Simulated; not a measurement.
**Si₇Ge with one Si vacancy: an atom moving towards a vacancy**

A grid of calculations on Si₇Ge with one Si vacancy (15 atoms in the cell), to see where the energy is lowest and how it rises around there.

Program: an electronic-structure code. Level of theory: DFT PBE, scalar-relativistic, plane waves, PAW. These are calculated values, not measurements.

29 further runs of the same task are left out: 2 that didn't finish, 27 set aside as unsound or not needed.

### Step 1. The system as given

It takes space group P-43m (No. 215, cubic). The conventional cell has a = 5.465 Å, b = 5.465 Å, c = 5.465 Å, α = 90.00°, β = 90.00°, γ = 90.00°. Si (site symmetry 3m) has 3 Si at 2.36 Å and 1 Ge at 2.39 Å as nearest neighbours. Si (site symmetry -42m) has 4 Si at 2.36 Å as nearest neighbours. Around Ge (site symmetry -43m) lie 4 Si at 2.39 Å.

As a file:

```cif
data_structure
_symmetry_space_group_name_H-M 'P-43m'
_symmetry_Int_Tables_number 215
_cell_length_a 5.4654
_cell_length_b 5.4654
_cell_length_c 5.4654
_cell_angle_alpha 90.000
_cell_angle_beta 90.000
_cell_angle_gamma 90.000
_cell_volume 163.25
loop_
_atom_site_label
_atom_site_type_symbol
_atom_site_symmetry_multiplicity
_atom_site_Wyckoff_symbol
_atom_site_fract_x
_atom_site_fract_y
_atom_site_fract_z
_atom_site_occupancy
Si1 Si 4 e 0.25262 0.25262 0.25262 1
Si2 Si 3 c 0.00000 0.50000 0.50000 1
Ge1 Ge 1 a 0.00000 0.00000 0.00000 1
```

Source of the structure: the Materials Project (structure only).

### Step 2. Probe: one point at the start

File input.yaml:

```yaml
crystal:
  lattice:
    - [5.46539507, 0.0, 0.0]
    - [0.0, 5.46539507, 0.0]
    - [0.0, 0.0, 5.46539507]
  atoms:
    - { symbol: Si, position: [0.25261521, 0.25261521, 0.25261521] }
    - { symbol: Si, position: [0.0, 0.5, 0.5] }
    - { symbol: Si, position: [0.5, 0.5, 0.0] }
    - { symbol: Si, position: [0.5, 0.0, 0.5] }
    - { symbol: Si, position: [0.74738479, 0.25261521, 0.74738479] }
    - { symbol: Si, position: [0.74738479, 0.74738479, 0.25261521] }
    - { symbol: Si, position: [0.25261521, 0.74738479, 0.74738479] }
    - { symbol: Ge, position: [0.0, 0.0, 0.0] }
basis:
  ecutwfc: 420
kpoints:
  mp_grid: { grid: [4, 4, 4] }
hamiltonian:
  xc: pbe
  pseudopotentials: { kind: paw, paw: { folder: soft_1 } }
scf:
  occupations: { method: gaussian, width: 0.1 }
output:
  forces: true
  stress: true
  eigenvalues: true
```

Started as:

```sh
> dft run input.yaml --threads 4 --pin off --max-ram 8192MiB --backend cpu --events-out ev --progress --plain --runs-dir out
```

The log of the run (excerpt; [...] marks lines left out):

```text
Warning: RAYON_NUM_THREADS=4 ignored (pool sized by the plan → 4); use --threads N
[...]
Pseudopotentials: kind: paw
Pseudopotential: Si, paw, valence charge 4, recommended cutoff 420 eV (normal), <dir>
Pseudopotential: Ge, paw, valence charge 14, recommended cutoff 420 eV (normal), <dir>
Functional definition: PBE
[...]
Crystal: 8 atoms, lattice volume = 163.254 Å³
Basis set: ecut = 420 eV, 3191 PW (Γ), exchange–correlation on 80×80×80 points (8 copies of the dense FFT grid, shifted against one another)
Bands: 29, of which v1, the nominal top of the filled ones, is band 21 counted from 1 (20 counted from 0)
Symmetry: 24 space group operations
Space group: P-43m (ITA 215), of the structure as read, at distance tolerance 5.5e-5 Å
[...]
Fermi energy:    6.715698 eV
[...]
--- Forces (eV/Å), atoms counted from 1 ---
  atom   1  Si     0.02807252     0.02807252     0.02807252
  atom   2  Si    -0.00000000     0.00000000    -0.00000000
  atom   3  Si    -0.00000000     0.00000000     0.00000000
  atom   4  Si    -0.00000000     0.00000000    -0.00000000
  atom   5  Si    -0.02807252     0.02807252    -0.02807252
  atom   6  Si    -0.02807252    -0.02807252     0.02807252
  atom   7  Si     0.02807252    -0.02807252    -0.02807252
  atom   8  Ge    -0.00000000     0.00000000     0.00000000
[...]
--- Stress (GPa, compression-positive) ---
        1.722567       0.000000       0.000000
        0.000000       1.722567      -0.000000
        0.000000      -0.000000       1.722567
  P = ⅓ Tr σ = 1.7226 GPa (17.226 kbar)
--- Band table (eV; the first three rows and the last of 10) ---
[... band rows left out ...]
[...]
```

Wall time 1.9 s (4 threads of Arm Neoverse V2, shared host); peak memory 0.39 GiB.

The probe gives pressure 1.7 GPa, largest force 0.05 eV/Å, gap on this mesh 0.40 eV. By this gap the next run takes a mesh of 8×8×8 and a smearing of 0.02 eV.

### Step 3. Full relaxation

input.yaml: that of step 2 with these lines changed.

```diff
@@ -17,3 +17,3 @@
 kpoints:
-  mp_grid: { grid: [4, 4, 4] }
+  mp_grid: { grid: [8, 8, 8] }
 hamiltonian:
@@ -22,3 +22,3 @@
 scf:
-  occupations: { method: gaussian, width: 0.1 }
+  occupations: { method: gaussian, width: 0.02 }
 output:
@@ -27 +27,6 @@
   eigenvalues: true
+relax:
+  adjacent_minimum: "off"
+  f_tol: 0.005
+  max_steps: 80
+  cell: { stress_tol: 0.05 }
```

Started as:

```sh
> dft run input.yaml --threads 4 --pin off --max-ram 8192MiB --backend cpu --events-out ev --progress --plain --runs-dir out
```

The log of the run:

```text
Warning: RAYON_NUM_THREADS=4 ignored (pool sized by the plan → 4); use --threads N
Engine: dft, aarch64-unknown-linux-gnu
[... 4 set-up lines as earlier in the session ...]
  parameter kappa = 0.804
  parameter beta = 0.06672455060314922
  exchange = pbe_x(kappa = kappa, mu = beta*pi^2/3)
  correlation = pbe_c(beta = beta)
Crystal: 8 atoms, lattice volume = 163.254 Å³
Basis set: ecut = 420 eV, 3191 PW (Γ), exchange–correlation on 80×80×80 points (8 copies of the dense FFT grid, shifted against one another)
Bands: 29, of which v1, the nominal top of the filled ones, is band 21 counted from 1 (20 counted from 0)
[... 2 set-up lines as earlier in the session ...]
k-points: 35 of 512 (time reversal used)
Non-local potential: Si, projectors of the file, l = 0: 2, l = 1: 2, l = 2: 1
Non-local potential: Ge, projectors of the file, l = 0: 2, l = 1: 2, l = 2: 3, l = 3: 1
PAW form: soft (Blöchl's): semilocal exchange-correlation on the pseudo side does not see the compensation charge
PAW one-centre angular grid: Si, 110 points (default); XC on 64 Gauss nodes
PAW one-centre angular grid: Ge, 590 points (default); XC on 64 Gauss nodes
Initial density: superposition of atomic densities (chi_scale 0.1, normalization cell, long waves kept (reshape's long-wave potential 0.01 eV rms))
Initial wavefunctions: pseudopotential atomic-orbital guess
Functional: x = pbe(κ = 0.804, μ = 0.2195149727645171), c = pbe(β = 0.06672455060314922)
SCF iter   1: F=—  HF=-8746.250541 eV  |F-HF|=—  |Δ(HF+E_count)|=         —  Δρ=4.50e-2  dr2=3.05e0  ethr=3.10e-3  ⟨swp⟩=8.9  Hψ=5777  notcnv=0
preconditioner: auto → Resta (q_TF=auto, 2.176 Å⁻¹)  ε∞=5.2  [insulator: Δε(μ)=0.648 eV  Ē_g=8.052 eV  σ=0.020 eV  W_gap=1.00  n_scr=26 (ndim 8)  ℏωp=16.4 eV  f_vac=0.000  D(μ)=0.00/eV (n_scr^D=0)  ε∞_Penn≈5.2]
SCF iter   2: F=—  HF=-8745.799846 eV  |F-HF|=—  |Δ(HF+E_count)|=   4.51e-1  Δρ=2.63e-2  dr2=1.08e0  ethr=3.10e-3  ⟨swp⟩=2.1  Hψ=1464  notcnv=0  defer=75
SCF iter   3: F=—  HF=-8745.594303 eV  |F-HF|=—  |Δ(HF+E_count)|=   2.06e-1  Δρ=2.85e-3  dr2=1.43e-2  ethr=2.56e-3  ⟨swp⟩=3.2  Hψ=1833  notcnv=0  defer=89
SCF iter   4: F=—  HF=-8745.588725 eV  |F-HF|=—  |Δ(HF+E_count)|=   5.58e-3  Δρ=1.69e-3  dr2=5.53e-3  ethr=3.41e-5  ⟨swp⟩=2.8  Hψ=1891  notcnv=0  defer=104
SCF iter   5: F=—  HF=-8745.593151 eV  |F-HF|=—  |Δ(HF+E_count)|=   4.43e-3  Δρ=5.19e-4  dr2=5.82e-4  ethr=1.32e-5  ⟨swp⟩=2.0  Hψ=1822  notcnv=0  defer=104
SCF iter   6: F=—  HF=-8745.594093 eV  |F-HF|=—  |Δ(HF+E_count)|=   9.42e-4  Δρ=7.95e-5  dr2=1.20e-5  ethr=1.39e-6  ⟨swp⟩=2.0  Hψ=1620  notcnv=0  defer=104
SCF iter   7: F=—  HF=-8745.594289 eV  |F-HF|=—  |Δ(HF+E_count)|=   1.97e-4  Δρ=9.60e-6  dr2=1.02e-7  ethr=2.86e-8  ⟨swp⟩=2.0  Hψ=1575  notcnv=0  defer=104
SCF iter   8: F=-8745.594290 eV  HF=-8745.594290 eV  |F-HF|=4.09e-9  |Δ(HF+E_count)|=   5.75e-7  Δρ=1.25e-6  dr2=2.70e-9  ethr=2.38e-10  ⟨swp⟩=12.7  Hψ=5337  notcnv=0
SCF 1 converged in 8 iterations: F = -8745.594290 eV  dr2 = 2.70e-9
relax step   1: F+E_penalty+E_count = -8745.59428994 eV  Δ(F+E_penalty+E_count) = +0.000e0 eV  max|allowed force component| = 2.847e-2 eV/Å  Δτ_max = 0.0000 Å  P = +1.713 GPa  Ω = 163.254 Å³  (8 SCF iters, dr2 threshold 1.00e-7 eV, accepted)
Crystal: 8 atoms, lattice volume = 165.795 Å³
Basis set: ecut = 420 eV, 3239 PW (Γ), exchange–correlation on 80×80×80 points (8 copies of the dense FFT grid, shifted against one another)
Initial density: handed on by an earlier stage of this run
Initial wavefunctions: those handed on with the density
iter 1 solved again at ethr=3.78e-6 eV; its pass at ethr=3.10e-3 eV (dr2=1.59e-3 eV) is discarded
SCF iter   1: F=—  HF=-8745.610745 eV  |F-HF|=—  |Δ(HF+E_count)|=         —  Δρ=8.73e-4  dr2=1.74e-3  ethr=3.78e-6  ⟨swp⟩=2.8  Hψ=6259  notcnv=0
preconditioner: auto → Resta (q_TF=auto, 2.170 Å⁻¹)  ε∞=5.3  [insulator: Δε(μ)=0.400 eV  Ē_g=7.876 eV  σ=0.020 eV  W_gap=1.00  n_scr=26 (ndim 8)  ℏωp=16.3 eV  f_vac=0.000  D(μ)=0.00/eV (n_scr^D=0)  ε∞_Penn≈5.3]
SCF iter   2: F=—  HF=-8745.610412 eV  |F-HF|=—  |Δ(HF+E_count)|=   3.33e-4  Δρ=5.20e-4  dr2=6.51e-4  ethr=3.78e-6  ⟨swp⟩=1.0  Hψ=1015  notcnv=0
SCF iter   3: F=—  HF=-8745.610483 eV  |F-HF|=—  |Δ(HF+E_count)|=   7.09e-5  Δρ=7.41e-5  dr2=1.21e-5  ethr=1.55e-6  ⟨swp⟩=2.5  Hψ=1606  notcnv=0
SCF iter   4: F=-8745.610499 eV  HF=-8745.610498 eV  |F-HF|=1.22e-6  |Δ(HF+E_count)|=   1.56e-5  Δρ=1.85e-5  dr2=5.85e-7  ethr=1.90e-9  ⟨swp⟩=5.3  Hψ=5377  notcnv=0
SCF 2 converged in 4 iterations: F = -8745.610499 eV  dr2 = 5.85e-7
relax step   2: F+E_penalty+E_count = -8745.61049940 eV  Δ(F+E_penalty+E_count) = -1.621e-2 eV  max|allowed force component| = 7.256e-3 eV/Å  Δτ_max = 0.0038 Å  P = +0.329 GPa  Ω = 165.795 Å³  energy of the carried Pulay correction = -1.123e-4 eV  (4 SCF iters, dr2 threshold 8.00e-7 eV, accepted)
Crystal: 8 atoms, lattice volume = 166.420 Å³
iter 1 solved again at ethr=2.47e-7 eV; its pass at ethr=3.10e-3 eV (dr2=1.04e-4 eV) is discarded
SCF iter   1: F=—  HF=-8745.610996 eV  |F-HF|=—  |Δ(HF+E_count)|=         —  Δρ=2.19e-4  dr2=1.19e-4  ethr=2.47e-7  ⟨swp⟩=3.2  Hψ=5945  notcnv=0
preconditioner: auto → Resta (q_TF=auto, 2.169 Å⁻¹)  ε∞=5.3  [insulator: Δε(μ)=0.419 eV  Ē_g=7.864 eV  σ=0.020 eV  W_gap=1.00  n_scr=26 (ndim 8)  ℏωp=16.3 eV  f_vac=0.000  D(μ)=0.00/eV (n_scr^D=0)  ε∞_Penn≈5.3]
SCF iter   2: F=—  HF=-8745.611143 eV  |F-HF|=—  |Δ(HF+E_count)|=   1.47e-4  Δρ=1.29e-4  dr2=4.29e-5  ethr=2.47e-7  ⟨swp⟩=1.0  Hψ=1015  notcnv=0
SCF iter   3: F=—  HF=-8745.611140 eV  |F-HF|=—  |Δ(HF+E_count)|=   3.14e-6  Δρ=2.08e-5  dr2=1.13e-6  ethr=1.02e-7  ⟨swp⟩=2.8  Hψ=1625  notcnv=0
SCF iter   4: F=-8745.611141 eV  HF=-8745.611141 eV  |F-HF|=4.39e-8  |Δ(HF+E_count)|=   1.32e-6  Δρ=6.19e-6  dr2=5.32e-8  ethr=6.45e-10  ⟨swp⟩=6.8  Hψ=4577  notcnv=0
SCF 3 converged in 4 iterations: F = -8745.611141 eV  dr2 = 5.32e-8
relax step   3: F+E_penalty+E_count = -8745.61114146 eV  Δ(F+E_penalty+E_count) = -6.421e-4 eV  max|allowed force component| = 3.286e-3 eV/Å  Δτ_max = 0.0011 Å  P = +0.006 GPa  Ω = 166.420 Å³  energy of the carried Pulay correction = -1.397e-4 eV  (4 SCF iters, dr2 threshold 2.71e-7 eV, accepted)
Initial wavefunctions: pseudopotential atomic-orbital guess (no wavefunctions were taken with the density)
iter 1 solved again at ethr=2.64e-7 eV; its pass at ethr=3.10e-3 eV (dr2=1.11e-4 eV) is discarded
SCF iter   1: F=—  HF=-8745.611091 eV  |F-HF|=—  |Δ(HF+E_count)|=         —  Δρ=2.69e-5  dr2=9.19e-8  ethr=2.64e-7  ⟨swp⟩=3.4  Hψ=8594  notcnv=0
eigensolver tolerance schedule: the retry pair's looser diagonalisation over-reported the residual by 1204.62 of it (diagonalisation noise at 0.11 of the residual, at the tolerance the schedule requests for it); recorded, not acted on — ethr = c·dr2/N_el stays at c = 1.0e-1
preconditioner: auto → Resta (q_TF=auto, 2.169 Å⁻¹)  ε∞=5.3  [insulator: Δε(μ)=0.420 eV  Ē_g=7.865 eV  σ=0.020 eV  W_gap=1.00  n_scr=26 (ndim 8)  ℏωp=16.3 eV  f_vac=0.000  D(μ)=0.00/eV (n_scr^D=0)  ε∞_Penn≈5.3]
SCF iter   2: F=—  HF=-8745.611270 eV  |F-HF|=—  |Δ(HF+E_count)|=   1.79e-4  Δρ=1.37e-5  dr2=3.35e-8  ethr=2.19e-10  ⟨swp⟩=2.9  Hψ=1928  notcnv=0
SCF iter   3: F=—  HF=-8745.611275 eV  |F-HF|=—  |Δ(HF+E_count)|=   5.07e-6  Δρ=1.49e-6  dr2=3.03e-9  ethr=7.98e-11  ⟨swp⟩=2.0  Hψ=1564  notcnv=0
SCF iter   4: F=—  HF=-8745.611275 eV  |F-HF|=—  |Δ(HF+E_count)|=   1.60e-8  Δρ=1.03e-6  dr2=8.08e-10  ethr=7.21e-12  ⟨swp⟩=2.0  Hψ=1749  notcnv=0
SCF iter   5: F=—  HF=-8745.611275 eV  |F-HF|=—  |Δ(HF+E_count)|=   2.02e-8  Δρ=2.80e-7  dr2=9.93e-11  ethr=1.92e-12  ⟨swp⟩=2.0  Hψ=1750  notcnv=0
SCF iter   6: F=-8745.611275 eV  HF=-8745.611275 eV  |F-HF|=7.28e-12  |Δ(HF+E_count)|=   1.26e-9  Δρ=6.50e-8  dr2=6.25e-12  ethr=1.00e-12  ⟨swp⟩=4.3  Hψ=3244  notcnv=0
SCF 4 converged in 6 iterations: F = -8745.611275 eV  dr2 = 6.25e-12
relax step   4: F+E_penalty+E_count = -8745.61127484 eV  Δ(F+E_penalty+E_count) = -1.334e-4 eV  max|allowed force component| = 3.271e-3 eV/Å  Δτ_max = 0.0000 Å  P = +0.006 GPa  Ω = 166.420 Å³  stress off target by 5.90e-3 GPa  SCF on the basis re-selected at this cell (its energy is not comparable with the rows above)  (6 SCF iters)
basis re-selected at this cell: Δ(F+E_penalty+E_count) = -1.334e-4 eV, ΔP = +0.000 GPa vs the last step (what re-selecting the basis moved, of the pressure what is left beyond the Pulay correction that the steps carried, after the strain that the cell walked since its last selection, with what the two solves' SCF thresholds leave and, on support functions, any second-order correction that the steps lacked; it is no measure of the basis error at this ecutwfc). This SCF's stress stands 5.90e-3 GPa from its target on what of the cell is left free (relax.cell.stress_tol is 5.00e-2 GPa) and its largest allowed force component is 3.27e-3 eV/Å (relax.f_tol is 5.00e-3 eV/Å): within both
SCF converged after 6 iterations
Free energy (F): -8745.611275 eV
Harris-Foulkes:  -8745.611275 eV  (|F-HF|=7.28e-12)
Internal energy: -8745.611275 eV  (E = F + TS)
E sigma→0 (E₀):  -8745.611275 eV
Fermi energy:    6.507088 eV
--- Per-component energies (eV) ---
  E_band       = -138.847265
  E_kinetic    = 374.482916
  E_local      = -2991.861799  (includes V_loc(G=0)·N_el)
  E_nonlocal   = 376.676760
  E_hartree    = 1401.248720
  E_xc         = -465.224235
  E_vxc        = -397.240933  (∫ρ·V_xc dr)
  E_paw        = -5594.573035  (= ΣΔE_a)
  E_vpaw       = -303.401942  (= ΣTr[D̂ρ^β])
  E_aug_tail   = 0.000292  (compensation charges beyond the density's cutoff)
  E_ewald      = -1846.360893
  E_smearing   = -0.000000  (= −TS)
  E_closure    = -0.000000  (closes the sum)
  Σ components = -8745.611275   (vs F -8745.611275, Δ=0.00e0)
--- Forces (eV/Å), atoms counted from 1 ---
  atom   1  Si     0.00327050     0.00327050     0.00327050
  atom   2  Si    -0.00000000    -0.00000000     0.00000000
  atom   3  Si    -0.00000000    -0.00000000     0.00000000
  atom   4  Si    -0.00000000    -0.00000000     0.00000000
  atom   5  Si    -0.00327050     0.00327050    -0.00327050
  atom   6  Si    -0.00327050    -0.00327050     0.00327050
  atom   7  Si     0.00327050    -0.00327050    -0.00327050
  atom   8  Ge    -0.00000000    -0.00000000     0.00000000
  max |Σ_I F_I| component: 5.39e-17 eV/Å
--- Stress (GPa, compression-positive) ---
        0.005897      -0.000000      -0.000000
       -0.000000       0.005897      -0.000000
       -0.000000      -0.000000       0.005897
  P = ⅓ Tr σ = 0.0059 GPa (0.059 kbar)
--- Band table (eV; the first three rows and the last of 35) ---
  k-point 0: bands = ["-17.8238", "-17.8238", "-17.8238", "-17.8012", "-17.8012", "-5.6231", "-2.0261", "-1.5096", "-1.5096", "-1.4775", "-1.4775", "-1.4775", "3.4454", "3.4454", "3.4454", "3.5070", "3.5070", "3.5070", "6.2967", "6.2967", "6.2967", "6.7164", "7.1050", "7.1050", "7.1050", "7.1813", "7.1813", "8.8583", "8.8583"]
  k-point 1: bands = ["-17.8238", "-17.8238", "-17.8238", "-17.8012", "-17.8012", "-5.5571", "-2.5312", "-1.8099", "-1.4908", "-1.4566", "-1.4566", "-0.5737", "3.2848", "3.2966", "3.2966", "3.3190", "3.5412", "3.5412", "5.8160", "6.0442", "6.0442", "6.8504", "7.2065", "7.4436", "7.4436", "7.4881", "7.5121", "8.6999", "9.2004"]
  k-point 2: bands = ["-17.8239", "-17.8239", "-17.8238", "-17.8012", "-17.8011", "-5.3597", "-3.3035", "-1.7834", "-1.4438", "-1.4040", "-1.4040", "0.4554", "2.9413", "2.9413", "2.9464", "2.9536", "3.7208", "3.7208", "4.8507", "5.5110", "5.5110", "6.9286", "7.8099", "8.1929", "8.3127", "8.3127", "8.3596", "8.3639", "9.9833"]
  k-point 34: bands = ["-17.8240", "-17.8240", "-17.8240", "-17.8010", "-17.8010", "-3.6798", "-3.2747", "-3.2747", "-3.2747", "-0.8549", "-0.5583", "-0.5583", "-0.5583", "4.9727", "4.9727", "5.0341", "5.0341", "5.0341", "5.2356", "5.2356", "5.2356", "7.2597", "7.6963", "7.6963", "7.6963", "9.5360", "9.5360", "9.5360", "9.7085"]
--- Relaxed structure (3 steps of the walk, 3 accepted, 1 SCFs on fresh bases) ---
  F+E_penalty+E_count = -8745.61127484 eV   max|allowed force component| = 3.271e-3 eV/Å   (the final SCF, on the basis selected at the relaxed cell)
  cell:  # Å, volume = 166.4202 Å³
    - [5.500498075792586, 3.851859888774472e-34, -5.777789833161707e-34]
    - [-2.5679065925163148e-34, 5.500498075792586, -2.118522938825959e-33]
    - [-3.2098832406453915e-34, -2.279017100858229e-33, 5.500498075792586]
  atoms:
    - { symbol: Si, position: [0.2529044066326188, 0.2529044066326188, 0.2529044066326188] }
    - { symbol: Si, position: [2.975637145894826e-20, 0.5, 0.5] }
    - { symbol: Si, position: [0.5, 0.5, -1.2398488107895206e-20] }
    - { symbol: Si, position: [0.5, -4.5883623226421444e-35, 0.5] }
    - { symbol: Si, position: [0.7470955933673812, 0.2529044066326188, 0.7470955933673812] }
    - { symbol: Si, position: [0.7470955933673812, 0.7470955933673812, 0.2529044066326188] }
    - { symbol: Si, position: [0.2529044066326188, 0.7470955933673812, 0.7470955933673812] }
    - { symbol: Ge, position: [2.9756371458948443e-20, 1.2847414503398007e-35, -1.2398488107895197e-20] }
```

Run time: 17 s. Hardware: 4 threads of Arm Neoverse V2, shared host; peak memory 0.5 GiB.

Step by step:

```csv
step,energy from step 1 (eV/cell),largest force component (eV/Å),pressure (GPa),volume (Å³)
1,0.0000,0.0285,1.71,163.25
2,-0.0162,0.0073,0.33,165.79
3,-0.0169,0.0033,0.01,166.42
4,-0.0170,0.0033,0.01,166.42
```

Step 1 is the start. Step 4 repeats the geometry before it on a plane-wave basis chosen anew for that cell, so its energy need not be comparable with the rows above.

|  | before | after | change |
| --- | --- | --- | --- |
| a (Å) | 5.465 | 5.500 | +0.6 % |
| b (Å) | 5.465 | 5.500 | +0.6 % |
| c (Å) | 5.465 | 5.500 | +0.6 % |
| volume (Å³/atom) | 20.41 | 20.80 | +1.9 % |
| shortest distance (Å) | 2.358 | 2.373 | +0.6 % |
| space group (0.01 Å) | P-43m | P-43m | same |

The run keeps the 24 symmetry operations of the start, so it could not have lowered the symmetry.

[end of part 1 of 3]
